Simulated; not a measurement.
# CH7ClOSiSn: single points with varied inputs, part 2 of 2

Gaussian basis; the settings change from run to run. Earlier steps stand in the parts before.

## (6) CCSD(T)/STO-3G

This run has finite nuclei.

Input file in.yaml:

```yaml
crystal:
  periodic: [false, false, false]
  atoms:
    - {symbol: C, position_ang: [-2.047317, 1.246055, -0.329900]}
    - {symbol: Sn, position_ang: [-0.078602, 0.659019, -0.826381]}
    - {symbol: Cl, position_ang: [1.421924, 2.190478, 0.091917]}
    - {symbol: O, position_ang: [0.247652, -1.009339, 0.130435]}
    - {symbol: Si, position_ang: [1.525114, -1.720081, 0.860815]}
    - {symbol: H, position_ang: [-2.282905, 2.198472, -0.803286]}
    - {symbol: H, position_ang: [-2.748823, 0.482372, -0.665173]}
    - {symbol: H, position_ang: [-2.106975, 1.349242, 0.752844]}
    - {symbol: H, position_ang: [0.381640, 0.419385, -2.446561]}
    - {symbol: H, position_ang: [1.789544, -1.118679, 2.195825]}
    - {symbol: H, position_ang: [1.215110, -3.163341, 1.036040]}
    - {symbol: H, position_ang: [2.760637, -1.588884, 0.037423]}
basis:
  gaussian: {orbitals: STO-3G, nuclear_model: gaussian}
hamiltonian: {xc: {name: HF}}
correlation: {method: ccsd_t}
```

Run with:

```sh
dft run in.yaml --threads 2 --pin off --events-out ev --progress --plain --max-ram 32768MiB --backend cpu
```

Standard output (excerpt; [...] marks lines left out):

```text
Functional definition: HF
  name "HF"
  cite "Fock, Z. Phys. 61, 126 (1930) doi:10.1007/BF01340294"
  parent pbe
[...]
797 factors; integrals over basis functions are off by at most 3.6e-5 eV
[...]
mean field -185551.49708956 eV, -6818.8917467192 hartree, gradient 2.0e-6 eV, S^2 0.000000; 0 other end points of the search recorded, 0 dependent functions left out
30 core orbitals not correlated: weight in the atoms' cores, before any rotation towards them, 1.000 or more for the frozen orbitals, at most 0.000 for the correlated occupied ones
reference -185551.49708956 eV, -6818.8917467192 hartree; 21, 21 occupied and 11, 11 virtual orbitals, 797 factors
second order -4.53654727 eV of doubles, -0.00000000 eV of singles
cycle   1  -5.36580539 eV  change   -8.3e-1 eV  update   9.7e-2
[...]
cycle   9  -5.90071505 eV  change   -1.2e-5 eV  update   1.4e-5
perturbative correction -0.12857865 eV, -0.0047251783 hartree
Total energy: -185557.52638326 eV, -6819.1133191760 hartree
```

Run time: 2.2 s. Hardware: 2 threads of AMD EPYC 7R13, shared host.

T1 0.009.

## (7) B2PLYP/ANO-RCC-VTZP

Options: a grid of angular degree 47.

in.yaml, as its differences from that of step 6:

```diff
@@ -16,4 +16,3 @@
 basis:
-  gaussian: {orbitals: STO-3G, nuclear_model: gaussian}
-hamiltonian: {xc: {name: HF}}
-correlation: {method: ccsd_t}
+  gaussian: {orbitals: ANO-RCC-VTZP, final_grid: {core_spheres: 20, valence_spheres: 16, degree: 47}}
+hamiltonian: {xc: {name: B2PLYP}}
```

Run with:

```sh
dft run in.yaml --threads 2 --pin off --events-out ev --progress --plain --max-ram 32768MiB --backend cuda --devices 0, --max-vram 18GiB
```

Standard output (excerpt; [...] marks lines left out):

```text
Functional definition: B2PLYP
  name "B2PLYP"
  cite "Grimme, J. Chem. Phys. 124, 034108 (2006) doi:10.1063/1.2148954"
  cite "Becke, Phys. Rev. A 38, 3098 (1988) doi:10.1103/PhysRevA.38.3098"
  cite "Lee, Yang & Parr, Phys. Rev. B 37, 785 (1988) doi:10.1103/PhysRevB.37.785"
[...]
1856 factors; integrals over basis functions are off by at most 1.2e-3 eV
[...]
mean field -191696.57973897 eV, -7044.7193687984 hartree, gradient 5.9e-6 eV, S^2 0.000000; 0 other end points of the search recorded, 0 dependent functions left out
30 core orbitals not correlated: weight in the atoms' cores, before any rotation towards them, 1.000 or more for the frozen orbitals, at most 0.000 for the correlated occupied ones
reference -191696.57998218 eV, -7044.7193777365 hartree; 21, 21 occupied and 243, 243 virtual orbitals, 1856 factors
second order -41.19311150 eV of doubles, -0.00000000 eV of singles
Total energy: -191707.70212229 eV, -7045.1281088465 hartree
Relativity: scalar
```

It took 17 s on 1 × H100 (card shared with other runs) with 2 threads of AMD EPYC 7R13, shared host; peak host memory 1.6 GiB.

## (8) B97M-V/ANO-RCC-VTZP

Set apart from the defaults: charge +1, multiplicity 2, the search for lower states set to off.

in.yaml, as its differences from that of step 7:

```diff
@@ -16,3 +16,7 @@
 basis:
-  gaussian: {orbitals: ANO-RCC-VTZP, final_grid: {core_spheres: 20, valence_spheres: 16, degree: 47}}
-hamiltonian: {xc: {name: B2PLYP}}
+  gaussian: {orbitals: ANO-RCC-VTZP}
+total_charge: 1
+magnetization: {spin_polarized: true, initial_magnetization: 1}
+hamiltonian: {xc: {name: B97M-V}}
+scf: {lower_state_search: off}
+output: {forces: true}
```

Same command.

Standard output (excerpt; [...] marks lines left out):

```text
Functional definition: B97M-V
  name "B97M-V"
  cite "Mardirossian & Head-Gordon, J. Chem. Phys. 142, 074111 (2015) doi:10.1063/1.4907719"
  cite "Becke, J. Chem. Phys. 107, 8554 (1997) doi:10.1063/1.475007"
  cite "Vydrov & Van Voorhis, J. Chem. Phys. 133, 244103 (2010) doi:10.1063/1.3521275"
  # Of w^i u^j: cxij and so on, Table III.
[...]
  gx(w, u) = cx00 + cx01*u + cx02*u^2 + (cx10 + cx11*u)*w
  gss(w, u) = css00 + css02*u^2 + css10*w + (css32*w^3 + css42*w^4)*u^2
  gos(w, u) = cos00 + cos01*u + cos03*u^3 + cos10*w + cos32*w^3*u^2
[...]
      + integral(e_c_pw_mod_opposite_spin*gos(b97_w_opposite, b97_u_opposite)) + vv10(b, c)
[...]
2152 factors; their error is unknown
[...]
mean field -191685.81357564 eV, -7044.3237195938 hartree, gradient 2.7e-6 eV, S^2 0.753534; 0 other end points of the search recorded, 0 dependent functions left out
[...]
Atom 4 at     1.525114    -1.720081     0.860815 Å, force     0.135972    -1.492165     0.190556 eV/Å
Atom 5 at    -2.282905     2.198472    -0.803286 Å, force     0.259358    -0.165669    -0.013007 eV/Å
Atom 6 at    -2.748823     0.482372    -0.665173 Å, force     0.281002     0.011493    -0.034076 eV/Å
Atom 7 at    -2.106975     1.349242     0.752844 Å, force     0.170032    -0.047828    -0.162772 eV/Å
Atom 8 at     0.381640     0.419385    -2.446561 Å, force     0.007013    -0.119157    -0.196760 eV/Å
Atom 9 at     1.789544    -1.118679     2.195825 Å, force     0.015720     0.314202     0.134620 eV/Å
Atom 10 at     1.215110    -3.163341     1.036040 Å, force    -0.055573     0.311274     0.042012 eV/Å
Atom 11 at     2.760637    -1.588884     0.037423 Å, force     0.023650     0.413841    -0.050429 eV/Å
Dipole moment:    -0.311991    -0.276331    -0.019746 e Å
Checks for a lower state left out: stability, starts, cluster_reference, orbital_swaps, neighbouring_geometries, increment
```

Wall time 19 s (1 × H100 (card shared with other runs) with 2 threads of AMD EPYC 7R13, shared host); peak host memory 1.1 GiB.

Largest force 1.510 eV/Å, ⟨S²⟩ 0.754.

## (9) RPBE/def2-mTZVPP

Options: multiplicity 3, restricted open-shell orbitals, atoms shaken by 0.03 Å, density fitting with def2-universal-jkfit.

Input file in.yaml:

```yaml
crystal:
  periodic: [false, false, false]
  atoms:
    - {symbol: C, position_ang: [-2.034252, 1.244700, -0.317427]}
    - {symbol: Sn, position_ang: [-0.098395, 0.660909, -0.805521]}
    - {symbol: Cl, position_ang: [1.436351, 2.194030, 0.096782]}
    - {symbol: O, position_ang: [0.195581, -1.034589, 0.167513]}
    - {symbol: Si, position_ang: [1.560276, -1.753040, 0.872783]}
    - {symbol: H, position_ang: [-2.280152, 2.110462, -0.773363]}
    - {symbol: H, position_ang: [-2.756779, 0.442863, -0.605318]}
    - {symbol: H, position_ang: [-2.128373, 1.360578, 0.762819]}
    - {symbol: H, position_ang: [0.385529, 0.421541, -2.459186]}
    - {symbol: H, position_ang: [1.792418, -1.126266, 2.216659]}
    - {symbol: H, position_ang: [1.233645, -3.146536, 1.055543]}
    - {symbol: H, position_ang: [2.738804, -1.573528, 0.064140]}
basis:
  gaussian: {orbitals: def2-mTZVPP, fitting: {mean_field: def2-universal-jkfit}}
magnetization: {spin_polarized: false, initial_magnetization: 2}
hamiltonian: {xc: {name: RPBE}}
```

Run with:

```sh
dft run in.yaml --threads 2 --pin off --events-out ev --progress --plain --max-ram 32768MiB --backend cpu
```

Standard output (excerpt; [...] marks lines left out):

```text
Functional definition: RPBE
  name "RPBE"
  cite "Hammer, Hansen & Nørskov, Phys. Rev. B 59, 7413 (1999) doi:10.1103/PhysRevB.59.7413"
  cite "Perdew, Burke & Ernzerhof, Phys. Rev. Lett. 77, 3865 (1996) doi:10.1103/PhysRevLett.77.3865"
[...]
752 factors; integrals over basis functions are off by at most 8.7e-1 eV
[...]
mean field -29428.10592625 eV, -1081.4629457032 hartree, gradient 1.3e-5 eV, S^2 2.000000; 11 other end points of the search recorded, 0 dependent functions left out
reference -29428.10599257 eV, -1081.4629481404 hartree; 38, 36 occupied and 130, 132 virtual orbitals, 752 factors
Total energy: -29428.10599257 eV, -1081.4629481404 hartree
```

It took 29 s on 2 threads of AMD EPYC 7R13, shared host.

## (10) wPBEh/x2c-TZVPPall

Options: charge -1, multiplicity 2.

Input file in.yaml:

```yaml
crystal:
  periodic: [false, false, false]
  atoms:
    - {symbol: C, position_ang: [-2.047317, 1.246055, -0.329900]}
    - {symbol: Sn, position_ang: [-0.078602, 0.659019, -0.826381]}
    - {symbol: Cl, position_ang: [1.421924, 2.190478, 0.091917]}
    - {symbol: O, position_ang: [0.247652, -1.009339, 0.130435]}
    - {symbol: Si, position_ang: [1.525114, -1.720081, 0.860815]}
    - {symbol: H, position_ang: [-2.282905, 2.198472, -0.803286]}
    - {symbol: H, position_ang: [-2.748823, 0.482372, -0.665173]}
    - {symbol: H, position_ang: [-2.106975, 1.349242, 0.752844]}
    - {symbol: H, position_ang: [0.381640, 0.419385, -2.446561]}
    - {symbol: H, position_ang: [1.789544, -1.118679, 2.195825]}
    - {symbol: H, position_ang: [1.215110, -3.163341, 1.036040]}
    - {symbol: H, position_ang: [2.760637, -1.588884, 0.037423]}
basis:
  gaussian: {orbitals: x2c-TZVPPall}
total_charge: -1
magnetization: {spin_polarized: true, initial_magnetization: 1}
hamiltonian: {xc: {name: wPBEh}}
output: {forces: true}
```

Run with:

```sh
dft run in.yaml --threads 2 --pin off --events-out ev --progress --plain --max-ram 32768MiB --backend cuda --devices 0, --max-vram 18GiB
```

Standard output (excerpt; [...] marks lines left out):

```text
Functional definition: wPBEh
  name "wPBEh"
  cite "Heyd, Scuseria & Ernzerhof, J. Chem. Phys. 118, 8207 (2003) doi:10.1063/1.1564060"
  cite "Krukau, Vydrov, Izmaylov & Scuseria, J. Chem. Phys. 125, 224106 (2006) doi:10.1063/1.2404663"
  cite "Heyd & Scuseria, J. Chem. Phys. 120, 7274 (2004) doi:10.1063/1.1668634"
  cite "Ernzerhof & Perdew, J. Chem. Phys. 109, 3313 (1998) doi:10.1063/1.476928"
  cite "Perdew, Burke & Ernzerhof, Phys. Rev. Lett. 77, 3865 (1996) doi:10.1103/PhysRevLett.77.3865"
  parent pbe
[...]
2018 factors; their error is unknown
142 factors; integrals over basis functions are off by at most 5.8e-7 eV
[...]
mean field -191713.72599291 eV, -7045.3494820086 hartree, gradient 2.9e-5 eV, S^2 0.752702; 6 other end points of the search recorded, 0 dependent functions left out
[...]
Atom 2 at     1.421924     2.190478     0.091917 Å, force     1.519358     1.943644     0.784597 eV/Å
Atom 3 at     0.247652    -1.009339     0.130435 Å, force     0.198271    -2.116147     0.984769 eV/Å
Atom 4 at     1.525114    -1.720081     0.860815 Å, force    -0.594329     0.322825    -0.295178 eV/Å
Atom 5 at    -2.282905     2.198472    -0.803286 Å, force    -0.210119     0.197402    -0.026727 eV/Å
Atom 6 at    -2.748823     0.482372    -0.665173 Å, force    -0.238445    -0.080447     0.003142 eV/Å
Atom 7 at    -2.106975     1.349242     0.752844 Å, force     0.037371    -0.022529     0.017610 eV/Å
Atom 8 at     0.381640     0.419385    -2.446561 Å, force     0.036407    -0.073087    -1.770330 eV/Å
Atom 9 at     1.789544    -1.118679     2.195825 Å, force     0.142232    -0.089042     0.148727 eV/Å
Atom 10 at     1.215110    -3.163341     1.036040 Å, force     0.179255    -0.212231     0.123867 eV/Å
Atom 11 at     2.760637    -1.588884     0.037423 Å, force     0.158102    -0.081601     0.028092 eV/Å
Dipole moment:    -0.465581     0.213827    -0.345995 e Å
```

It took 25 s on 1 × H100 (card shared with other runs) with 2 threads of AMD EPYC 7R13, shared host; peak host memory 1.1 GiB.

Largest force 2.589 eV/Å, ⟨S²⟩ 0.753.

## (11) All runs side by side

| level | charge | multiplicity | geometry | functions | energy (eV) | time |
| --- | --- | --- | --- | --- | --- | --- |
| B3LYP5/def2-TZVPP | 0 | 1 | shaken | 294 | -29423.401 | 13 s |
| rPW86-PBE/STO-3G | -1 | 2 | shaken | 62 | -185700.119 | 8.5 s |
| PBE-QIDH/def2-TZVPD | 0 | 1 | relaxed | 285 | -29413.491 | 14 s |
| SPW92/ANO-RCC-VTZP | 1 | 2 | relaxed | 294 | -191459.497 | 28 s |
| CCSD(T)/STO-3G | 0 | 1 | relaxed | 62 | -185557.526 | 2.2 s |
| B2PLYP/ANO-RCC-VTZP | 0 | 1 | relaxed | 294 | -191707.702 | 17 s |
| B97M-V/ANO-RCC-VTZP | 1 | 2 | relaxed | 294 | -191685.814 | 19 s |
| RPBE/def2-mTZVPP | 0 | 3 | shaken | 168 | -29428.106 | 29 s |
| wPBEh/x2c-TZVPPall | -1 | 2 | relaxed | 304 | -191713.726 | 25 s |

## (12) Outcome

The summary covers parts 1 to 2.

| quantity | value |
| --- | --- |
| runs | 9 |
| quickest | CCSD(T)/STO-3G, 2.2 s |
| slowest | RPBE/def2-mTZVPP, 29 s |
| spread of total energies, same state and geometry | 162294.2 eV |

What this shows: Run time spans a factor of 13, from CCSD(T)/STO-3G to RPBE/def2-mTZVPP. The jobs differ in tasks and options as well as level. Total energies at one charge and spin differ by 162294 eV between levels, so only differences within one level mean anything. Some of these runs are scalar-relativistic and others not, which shifts the totals of all-electron atoms past neon by eV; core potentials, where a basis has them, take the core out of the total altogether. At the PBE0-D4/def2-TZVP geometry and in the same state, runs without warnings or point charges leave forces up to 0.25 eV/Å (PBE-QIDH/def2-TZVPD), against 19.8 eV/Å where the atoms were moved.
